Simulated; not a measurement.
# CH3Ge (doublet): one geometry, many settings at twist about Ge1–C2 = 15.5°

What do other methods and options give for CH3Ge (doublet) at this geometry, and how long do they take?

Computed with an electronic-structure code, Gaussian basis. Level: the settings change from run to run.

16 further runs of the same task are left out: 1 for a mislabelled method, 14 that didn't finish, 1 set aside as unsound or not needed.

## Step 1: The system

The geometry derives from a PBE0/def2-TZVP stationary point (not a proven minimum). One half is turned about the bond named; the halves are rigid. No spin-orbit coupling is included. The filled d shell of Ge may be among the frozen orbitals whatever the setting's name suggests; the logs give the count.

5 atoms, charge 0, spin multiplicity 2.

Atoms are counted from 1 here; the program's logs count them from 0.

Bond lengths: Ge1–C2 1.750 Å, Ge1–H3 1.529 Å, Ge1–H4 1.522 Å, C2–H5 1.077 Å. Angles: C2–Ge1–H3 123.1°, C2–Ge1–H4 120.6°, H3–Ge1–H4 116.3°, Ge1–C2–H5 152.0°.

## Step 2: CASSCF(1,4)/6-31G

File in.yaml:

```yaml
crystal:
  periodic: [false, false, false]
  atoms:
    - {symbol: Ge, position_ang: [-0.001551, 0.009438, 0.252233]}
    - {symbol: C, position_ang: [-0.001551, -0.092458, -1.495254]}
    - {symbol: H, position_ang: [-0.001551, 1.336492, 1.010993]}
    - {symbol: H, position_ang: [-0.001551, -1.252820, 1.102326]}
    - {symbol: H, position_ang: [0.133392, 0.337912, -2.473601]}
basis:
  gaussian: {orbitals: 6-31G}
magnetization: {spin_polarized: false, initial_magnetization: 1}
correlation: {active_space: {window: {electrons: 1, orbitals: 4}}}
output: {forces: true}
```

The run is started by

```sh
$ dft run in.yaml --threads 1 --pin off --events-out ev --progress --plain --max-ram 2393MiB
```

The log of the run:

```text
Functional definition: HF
  name "HF"
  cite "Fock, Z. Phys. 61, 126 (1930) doi:10.1007/BF01340294"
  parent pbe
  exchange = exact_x
  correlation = 0
475 factors; integrals over basis functions are off by at most 4.5e-4 eV
mean field evaluation 1: about -57536.1615 eV, gradient 1.9e1 eV
mean field evaluation 2: about -57536.1649 eV, gradient 1.9e1 eV
mean field evaluation 4: about -57537.7169 eV, gradient 2.5e0 eV
mean field evaluation 8: about -57537.7635 eV, gradient 1.5e-1 eV
mean field evaluation 16: about -57536.8378 eV, gradient 3.4e0 eV
mean field -57537.76385464 eV, -2114.4738211608 hartree, gradient 2.2e-6 eV, S^2 0.750000; 4 other end points of the search recorded, 0 dependent functions left out
reference -57537.76385464 eV, -2114.4738211608 hartree; 21, 20 occupied and 23, 24 virtual orbitals, 475 factors
state -57537.76385464 eV, -2114.4738211608 hartree
the calculation of the forces begins
Total energy: -57537.76385464 eV, -2114.4738211608 hartree
Atom 0 at    -0.001551     0.009438     0.252233 Å, force     0.100091     0.095942     0.020340 eV/Å
Atom 1 at    -0.001551    -0.092458    -1.495254 Å, force     0.270988     0.056486    -0.369373 eV/Å
Atom 2 at    -0.001551     1.336492     1.010993 Å, force    -0.030810    -0.085167    -0.044970 eV/Å
Atom 3 at    -0.001551    -1.252820     1.102326 Å, force    -0.103817     0.044815    -0.045822 eV/Å
Atom 4 at     0.133392     0.337912    -2.473601 Å, force    -0.236453    -0.112076     0.439824 eV/Å
Dipole moment:     0.032505     0.105194     0.168633 e Å
```

It took 1.8 s on 1 thread of Arm Neoverse V1, shared host.

From the report: 4 determinants; active occupations 1.00, 0.00, 0.00, 0.00. With so small a space the active step adds no correlation: the energy is the mean field's.

## Step 3: MRCISD+Q(relaxed)(1,3)/STO-3G

Changes to in.yaml since step 2:

```diff
@@ -9,5 +9,4 @@
 basis:
-  gaussian: {orbitals: 6-31G}
+  gaussian: {orbitals: STO-3G}
 magnetization: {spin_polarized: false, initial_magnetization: 1}
-correlation: {active_space: {window: {electrons: 1, orbitals: 4}}}
-output: {forces: true}
+correlation: {method: fic_mrcisd_q_relaxed, electrons: outside_noble_gas, active_space: {window: {electrons: 1, orbitals: 3}}}
```

Launched as before.

The log of the run, cut to the lines that bear on the results:

```text
Functional definition: HF
  name "HF"
  cite "Fock, Z. Phys. 61, 126 (1930) doi:10.1007/BF01340294"
  parent pbe
[...]
283 factors; integrals over basis functions are off by at most 3.1e-5 eV
[...]
mean field -56891.87551478 eV, -2090.7378624698 hartree, gradient 7.5e-6 eV, S^2 0.750000; 0 other end points of the search recorded, 0 dependent functions left out
reference -56891.87551478 eV, -2090.7378624698 hartree; 21, 20 occupied and 5, 6 virtual orbitals, 283 factors
state -56891.87551478 eV, -2090.7378624698 hartree
contracted CI cycle   1: correlation 0.00000000 eV, 0.0000000000 hartree, residual 1.12e1 eV
contracted CI cycle   2: correlation -3.13293226 eV, -0.1151331370 hartree, residual 3.26e0 eV
contracted CI cycle   3: correlation -3.46881682 eV, -0.1274766667 hartree, residual 1.49e0 eV
contracted CI cycle   4: correlation -3.54782561 eV, -0.1303801864 hartree, residual 6.70e-1 eV
contracted CI cycle   5: correlation -3.56148849 eV, -0.1308822878 hartree, residual 2.37e-1 eV
contracted CI cycle   6: correlation -3.56287189 eV, -0.1309331270 hartree, residual 8.94e-2 eV
contracted CI cycle   7: correlation -3.56309972 eV, -0.1309414996 hartree, residual 2.82e-2 eV
contracted CI cycle   8: correlation -3.56312413 eV, -0.1309423967 hartree, residual 9.63e-3 eV
contracted CI cycle   9: correlation -3.56312690 eV, -0.1309424984 hartree, residual 3.01e-3 eV
contracted CI cycle  10: correlation -3.56312722 eV, -0.1309425100 hartree, residual 1.18e-3 eV
contracted CI cycle  11: correlation -3.56312726 eV, -0.1309425117 hartree, residual 4.17e-4 eV
state -56891.87551478 eV, -2090.7378624698 hartree; corrected -56895.98641025 eV, -2090.8889350918 hartree
WARN: 2 active orbitals are nearly empty or full. The corrections depend on them more than the energy does, and are more stable in an active space without them
Total energy: -56895.98641025 eV, -2090.8889350918 hartree
```

It took 0.69 s on 1 thread of Arm Neoverse V1, shared host.

From the report: 3 determinants; active occupations 1.00, 0.00, 0.00. The report marks this result as in doubt.

## Step 4: NEVPT2(1,4)/cc-pVDZ

Changes to in.yaml since step 3:

```diff
@@ -9,4 +9,5 @@
 basis:
-  gaussian: {orbitals: STO-3G}
+  gaussian: {orbitals: cc-pVDZ}
 magnetization: {spin_polarized: false, initial_magnetization: 1}
-correlation: {method: fic_mrcisd_q_relaxed, electrons: outside_noble_gas, active_space: {window: {electrons: 1, orbitals: 3}}}
+correlation: {method: sc_nevpt2, electrons: outside_noble_gas, active_space: {window: {electrons: 1, orbitals: 4}, states: [{multiplicity: 2, weights: [1, 1, 0.5]}]}}
+accuracy: high
```

Launched as before.

The log of the run, cut to the lines that bear on the results:

```text
Functional definition: HF
  name "HF"
  cite "Fock, Z. Phys. 61, 126 (1930) doi:10.1007/BF01340294"
  parent pbe
[...]
1202 factors; integrals over basis functions are off by at most 4.4e-9 eV
[...]
mean field -57546.80215922 eV, -2114.8059727278 hartree, gradient 4.8e-8 eV, S^2 0.750000; 3 other end points of the search recorded, 0 dependent functions left out
reference -57546.80215922 eV, -2114.8059727278 hartree; 21, 20 occupied and 35, 36 virtual orbitals, 1202 factors
state -57546.33239095 eV, -2114.7887090625 hartree
state -57543.19466740 eV, -2114.6733998486 hartree
state -57540.07794857 eV, -2114.5588625444 hartree
state -57546.33239095 eV, -2114.7887090625 hartree; corrected -57552.75747683 eV, -2115.0248266134 hartree
state -57543.19466740 eV, -2114.6733998486 hartree; corrected -57548.74627347 eV, -2114.8774176088 hartree
state -57540.07794857 eV, -2114.5588625444 hartree; corrected -57546.24244534 eV, -2114.7854036222 hartree
WARN: 1 active orbitals are nearly empty or full. The corrections depend on them more than the energy does, and are more stable in an active space without them
Total energy: -57549.84998919 eV, -2114.9179784133 hartree
```

It took 4.9 s on 1 thread of Arm Neoverse V1, shared host.

From the report: 4 determinants; active occupations (of the averaged states) 0.40, 0.40, 0.20, 0.00. The report marks this result as in doubt.

## Step 5: CCSD on UHF/cc-pVDZ

Changes to in.yaml since step 4:

```diff
@@ -10,4 +10,4 @@
   gaussian: {orbitals: cc-pVDZ}
-magnetization: {spin_polarized: false, initial_magnetization: 1}
-correlation: {method: sc_nevpt2, electrons: outside_noble_gas, active_space: {window: {electrons: 1, orbitals: 4}, states: [{multiplicity: 2, weights: [1, 1, 0.5]}]}}
-accuracy: high
+magnetization: {spin_polarized: true, initial_magnetization: 1}
+correlation: {method: ccsd, electrons: outside_noble_gas}
+scf: {lower_state_search: light}
```

Launched as before.

The log of the run, cut to the lines that bear on the results:

```text
Functional definition: HF
  name "HF"
  cite "Fock, Z. Phys. 61, 126 (1930) doi:10.1007/BF01340294"
  parent pbe
[...]
590 factors; integrals over basis functions are off by at most 1.0e-3 eV
[...]
mean field -57547.31910878 eV, -2114.8249702736 hartree, gradient 1.9e-6 eV, S^2 1.287685; 6 other end points of the search recorded, 0 dependent functions left out
determinant -57547.31910878 eV, -2114.8249702736 hartree, with singles and doubles -57553.49714845 eV, -2115.0520090441 hartree
determinant -57545.48312257 eV, -2114.7574990249 hartree, with singles and doubles -57551.80965095 eV, -2114.9899946549 hartree
determinant -57544.96117712 eV, -2114.7383178834 hartree, with singles and doubles -57550.64428300 eV, -2114.9471681724 hartree
15 core orbitals not correlated: weight in the atoms' cores, before any rotation towards them, 0.998 or more for the frozen orbitals, at most 0.001 for the correlated occupied ones
reference -57547.31910878 eV, -2114.8249702736 hartree; 6, 5 occupied and 35, 36 virtual orbitals, 590 factors
second order -4.91042309 eV of doubles, -0.00000000 eV of singles
cycle   1  -6.18034478 eV  change   -2.3e-3 eV  update   4.2e-3
[...]
cycle  10  -6.19330943 eV  change   -1.4e-5 eV  update   9.9e-6
Total energy: -57553.51241820 eV, -2115.0525701971 hartree
```

Run time: 14 s. Hardware: 1 thread of Arm Neoverse V1, shared host.

From the report: ⟨S²⟩ of the determinant 1.288 (pure doublet: 0.75); correlation -6.1933 eV; T1 0.066; largest double amplitude 0.16. The determinant is far from a pure spin state, so its energy mixes those of several spin states (harmless only where they are near-degenerate, as at dissociation).

## Step 6: MP2 on UHF/6-31G

Changes to in.yaml since step 5:

```diff
@@ -9,5 +9,5 @@
 basis:
-  gaussian: {orbitals: cc-pVDZ}
+  gaussian: {orbitals: 6-31G}
 magnetization: {spin_polarized: true, initial_magnetization: 1}
-correlation: {method: ccsd, electrons: outside_noble_gas}
-scf: {lower_state_search: light}
+correlation: {method: mp2, electrons: outside_noble_gas}
+accuracy: high
```

Same command.

The log of the run:

```text
Functional definition: HF
  name "HF"
  cite "Fock, Z. Phys. 61, 126 (1930) doi:10.1007/BF01340294"
  parent pbe
  exchange = exact_x
  correlation = 0
854 factors; integrals over basis functions are off by at most 4.3e-9 eV
mean field evaluation 1: about -57536.1406 eV, gradient 1.4e1 eV
mean field evaluation 2: about -57536.1901 eV, gradient 1.4e1 eV
mean field evaluation 4: about -57537.8094 eV, gradient 2.2e0 eV
mean field evaluation 8: about -57537.8598 eV, gradient 1.1e0 eV
mean field evaluation 16: about -57538.3740 eV, gradient 4.6e-5 eV
mean field evaluation 32: about -57538.3740 eV, gradient 3.5e-8 eV
mean field -57538.37403265 eV, -2114.4962447893 hartree, gradient 2.8e-8 eV, S^2 1.333599; 3 other end points of the search recorded, 0 dependent functions left out
15 core orbitals not correlated: weight in the atoms' cores, before any rotation towards them, 0.995 or more for the frozen orbitals, at most 0.003 for the correlated occupied ones
reference -57538.37403265 eV, -2114.4962447893 hartree; 6, 5 occupied and 23, 24 virtual orbitals, 854 factors
second order -2.82519245 eV of doubles, -0.00000000 eV of singles
Total energy: -57541.19922511 eV, -2114.6000686971 hartree
```

Run time: 1.4 s. Hardware: 1 thread of Arm Neoverse V1, shared host.

From the report: ⟨S²⟩ of the determinant 1.334 (pure doublet: 0.75). The determinant is far from a pure spin state, so its energy mixes those of several spin states (harmless only where they are near-degenerate, as at dissociation).

[end of part 1 of 2]
